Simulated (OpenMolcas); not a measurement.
# Ir⁶⁺ among point charges: CASSCF and CASPT2 levels and susceptibility

How does a field of 6 point charges split the states of Ir⁶⁺, and what χT follows?

Method: state-averaged CASSCF and CASPT2, spin-orbit coupling by RASSI with atomic mean-field integrals. Code: OpenMolcas 26.06.

## 1. What is computed

| Item | Value |
| --- | --- |
| Species | Ir⁶⁺ (iridium, Z = 77, 71 electrons) |
| Basis | ANO-RCC-VTZP [8s7p5d3f1g], 84 functions |
| Scalar Hamiltonian | DKH2, point nucleus |
| Inactive shells | 1s 2s 2p 3s 3p 3d 4s 4p 4d 4f 5s 5p |
| Active space | 3 electrons in 5 orbitals (5d) |
| Some configurations of this space | 5d3 |
| Orbitals | optimised for each spin and parity, averaged over all roots |

The outer shells:

5d3
```
5d [↑ ][↑ ][↑ ][  ][  ]
```

The ion sits among 6 point charges of -1 e arranged as a tetragonal octahedron (D4h), 2.12 Å from the ion, with the axial distance 2.523 Å.

Each step is its own input file, run in one work folder so that later steps find the files of earlier ones. Labels, J, g values, rates, χT and fits are worked out afterwards by a script from the matrices that RASSI stores. The input lists half of the charges; inversion (Group=XYZ) makes the rest.

## 2. GATEWAY and SEWARD: basis and integrals

Contents of a.inp:

```
&GATEWAY
Coord
1

Ir 0.0 0.0 0.0
Basis=ANO-RCC-VTZP
Group=XYZ
NoMove
AngMom=0.0 0.0 0.0
AMFI
XField
3 Angstrom 0
2.120000 0.000000 0.000000 -1.000000
0.000000 2.120000 0.000000 -1.000000
0.000000 0.000000 2.522800 -1.000000
&SEWARD
```

Command:

```bash
OMP_NUM_THREADS=1 MOLCAS_MEM=1689 MOLCAS_PROJECT=a pymolcas a.inp > a.log
```

What it wrote:

```text
Basis set label: IR.ANO-RCC...8S7P5D3F1G.

      Electronic valence basis set:
      ------------------
      Associated Effective Charge  77.000000 au
      Associated Actual Charge     77.000000 au
      Nuclear Model: Point charge

      Shell  nPrim  nBasis  Cartesian Spherical Contaminant
         s      24       8        X
         p      21       7        X
         d      15       5                 X
         f      11       3                 X
         g       4       1                 X
                  Relativistic Douglas-Kroll-Hess integrals:
                    - DKH order of Hamiltonian: 2
                    - DKH order of Properties : 0
                  Atomic mean-field integrals
```

## 3. CASSCF: quartets of even parity, 10 roots

Contents of a.inp:

```
&RASSCF
FileOrb=start.orb
Symmetry=1
Spin=4
nActEl=3 0 0
Inactive=15 19
Ras2=5 0
CIRoot=10 10 1
SDav=10
CIMx=300
Iter=120 100
PrWF=0.3
OrbListing=Nothing
MaxOrb=0
>>> COPY $Project.JobIph JOB001
```

Command:

```bash
OMP_NUM_THREADS=1 MOLCAS_MEM=1689 MOLCAS_PROJECT=a pymolcas a.inp > a.log
```

start.orb holds the contracted functions of the basis, ordered by shell, or the orbitals of the step before.

What it wrote:

```text
Wave function specifications:
      -----------------------------

      Number of closed shell electrons          68
      Number of electrons in active shells       3
      Max number of holes in RAS1 space          0
      Max nr of electrons in RAS3 space          0
      Number of inactive orbitals               34
      Number of active orbitals                  5
      Number of secondary orbitals              45
      Spin quantum number                      1.5
      State symmetry                             1
Orbital specifications:
      -----------------------

      Symmetry species                           1   2
                                                ag  au
      Frozen orbitals                            0   0
      Inactive orbitals                         15  19
      Active orbitals                            5   0
      RAS1 orbitals                              0   0
      RAS2 orbitals                              5   0
      RAS3 orbitals                              0   0
      Secondary orbitals                        22  23
      Deleted orbitals                           0   0
      Number of basis functions                 42  42
      Number of CSFs                            10
      Number of root(s) required                10
      Iter CI   SX   CI       RASSCF       Energy    max ROT     max BLB   max BLB  Level Ln srch  Step   QN
          iter iter root      energy       change     param      element    value   shift minimum  type update
 Nr of preliminary CI iterations:   1
      Total energies have been shifted. Add               -17000.00 au
        1   1    9    0  -810.36222169    0.00E+00   2.63E-01*  18  21 2  4.92E-01*  0.00   0.00    SX    NO
        2   1    9    0  -810.95248296   -5.90E-01*  2.49E-02   16  42 2  1.82E-01*  0.00   0.00    SX    NO
        3   1    8    0  -810.98255663   -3.01E-02* -1.35E-02   13  39 2 -9.72E-02*  0.00   0.00    SX    NO
        4   1    8    0  -810.98939305   -6.84E-03*  7.50E-03   16  42 2  5.66E-02*  0.00   0.00    SX    NO
        5   1    8    0  -810.99178019   -2.39E-03*  3.01E-03   13  39 2 -3.46E-02*  0.00   0.62    QN   YES
        6   1    6    0  -810.99318944   -1.41E-03* -7.64E-05   13  39 2 -9.06E-04*  0.00   1.03    QN   YES
        7   1    4    0  -810.99319036   -9.22E-07* -5.20E-06   15  23 1 -1.14E-05   0.00   1.00    QN   YES
        8   1    3    0  -810.99319036   -1.78E-10  -5.10E-07   19  25 2  1.86E-06   0.00   1.00    QN   YES
      Convergence after  8 iterations
        9   1    3    0  -810.99319036    1.82E-11  -5.10E-07    8  27 2 -6.83E-08   0.00   1.00    QN   YES
      Natural orbitals and occupation numbers for root  1
      sym 1:   1.000000   1.000000  -0.000000   1.000000   0.000000
      Natural orbitals and occupation numbers for root  2
      sym 1:   0.935194   0.064806   1.000000   0.935194   0.064806
      Natural orbitals and occupation numbers for root  3
      sym 1:   0.935194   0.935194   1.000000   0.064806   0.064806
::    RASSCF root number  1 Total energy: -17811.02478109
::    RASSCF root number  2 Total energy: -17811.01794741
::    RASSCF root number  3 Total energy: -17811.01794741
::    RASSCF root number  4 Total energy: -17811.01266126
::    RASSCF root number  5 Total energy: -17811.00812274
::    RASSCF root number  6 Total energy: -17811.00705530
::    RASSCF root number  7 Total energy: -17811.00705530
::    RASSCF root number  8 Total energy: -17810.95400332
::    RASSCF root number  9 Total energy: -17810.94116490
::    RASSCF root number 10 Total energy: -17810.94116490
```

## 4. Reference wave functions, doublets of even parity, 40 roots

Contents of a.inp:

```
&RASSCF
FileOrb=start.orb
Symmetry=1
Spin=2
nActEl=3 0 0
Inactive=15 19
Ras2=5 0
CIRoot=40 40 1
SDav=40
CIMx=300
Iter=120 100
PrWF=0.3
OrbListing=Nothing
MaxOrb=0
>>> COPY $Project.JobIph JOB002
```

Command:

```bash
OMP_NUM_THREADS=1 MOLCAS_MEM=1689 MOLCAS_PROJECT=a pymolcas a.inp > a.log
```

What it wrote:

```text
Wave function specifications:
      -----------------------------

      Number of closed shell electrons          68
      Number of electrons in active shells       3
      Max number of holes in RAS1 space          0
      Max nr of electrons in RAS3 space          0
      Number of inactive orbitals               34
      Number of active orbitals                  5
      Number of secondary orbitals              45
      Spin quantum number                      0.5
      State symmetry                             1
Orbital specifications:
      -----------------------

      Symmetry species                           1   2
                                                ag  au
      Frozen orbitals                            0   0
      Inactive orbitals                         15  19
      Active orbitals                            5   0
      RAS1 orbitals                              0   0
      RAS2 orbitals                              5   0
      RAS3 orbitals                              0   0
      Secondary orbitals                        22  23
      Deleted orbitals                           0   0
      Number of basis functions                 42  42
      Number of CSFs                            40
      Number of root(s) required                40
      Iter CI   SX   CI       RASSCF       Energy    max ROT     max BLB   max BLB  Level Ln srch  Step   QN
          iter iter root      energy       change     param      element    value   shift minimum  type update
 Nr of preliminary CI iterations:   1
      Total energies have been shifted. Add               -17000.00 au
        1   1    8    0  -810.88989977    0.00E+00  -6.78E-03   17  25 1 -6.39E-03*  0.00   0.00    SX    NO
        2   1    7    0  -810.89015881   -2.59E-04*  8.44E-04   17  25 2 -3.17E-03*  0.00   0.00    SX    NO
        3   1    6    0  -810.89016664   -7.84E-06*  3.09E-04   10  39 2  1.63E-03*  0.00   0.00    SX    NO
        4   1    6    0  -810.89016868   -2.04E-06*  1.46E-04   10  39 2 -9.93E-04*  0.00   0.00    SX    NO
        5   1    6    0  -810.89016943   -7.47E-07*  5.33E-05   10  39 2  6.10E-04*  0.00   0.62    QN   YES
        6   1    3    0  -810.89016987   -4.43E-07*  4.07E-07   15  23 1  7.79E-07   0.00   1.00    QN   YES
        7   1    2    0  -810.89016987   -2.91E-11   2.31E-08   15  23 1  1.40E-07   0.00   1.00    QN   YES
      Convergence after  7 iterations
        8   1    2    0  -810.89016987    1.46E-11   2.31E-08   17  28 2 -2.88E-08   0.00   1.00    QN   YES
      Natural orbitals and occupation numbers for root  1
      sym 1:   0.141879   0.906964   0.906964   0.740259   0.303934
      Natural orbitals and occupation numbers for root  2
      sym 1:   0.214865   0.954381   0.812168   0.652662   0.365923
      Natural orbitals and occupation numbers for root  3
      sym 1:   0.365923   0.812168   0.954381   0.652662   0.214865
::    RASSCF root number  1 Total energy: -17810.94652080
::    RASSCF root number  2 Total energy: -17810.94534109
::    RASSCF root number  3 Total energy: -17810.94534109
::    RASSCF root number  4 Total energy: -17810.94506470
::    RASSCF root number  5 Total energy: -17810.94322710
::    RASSCF root number  6 Total energy: -17810.94168624
::    RASSCF root number  7 Total energy: -17810.94011604
::    RASSCF root number  8 Total energy: -17810.94011604
::    RASSCF root number  9 Total energy: -17810.93983566
::    RASSCF root number 10 Total energy: -17810.92886490
::    RASSCF root number 11 Total energy: -17810.92886490
::    RASSCF root number 12 Total energy: -17810.92807913
::    RASSCF root number 13 Total energy: -17810.92628185
::    RASSCF root number 14 Total energy: -17810.92110738
::    RASSCF root number 15 Total energy: -17810.92036762
::    RASSCF root number 16 Total energy: -17810.92036762
::    RASSCF root number 17 Total energy: -17810.91662810
::    RASSCF root number 18 Total energy: -17810.91523876
::    RASSCF root number 19 Total energy: -17810.91523876
::    RASSCF root number 20 Total energy: -17810.91335138
::    RASSCF root number 21 Total energy: -17810.91181639
::    RASSCF root number 22 Total energy: -17810.91181639
::    RASSCF root number 23 Total energy: -17810.91168071
::    RASSCF root number 24 Total energy: -17810.90863388
::    RASSCF root number 25 Total energy: -17810.90811982
::    RASSCF root number 26 Total energy: -17810.89979984
::    RASSCF root number 27 Total energy: -17810.89979984
::    RASSCF root number 28 Total energy: -17810.89783458
::    RASSCF root number 29 Total energy: -17810.85334663
::    RASSCF root number 30 Total energy: -17810.85325815
```

[end of part 1 of 2]

Run times: of two timed runs behind this, the shorter took 9.8 s of wall time and the longer 12 s, on one thread (processor not recorded).
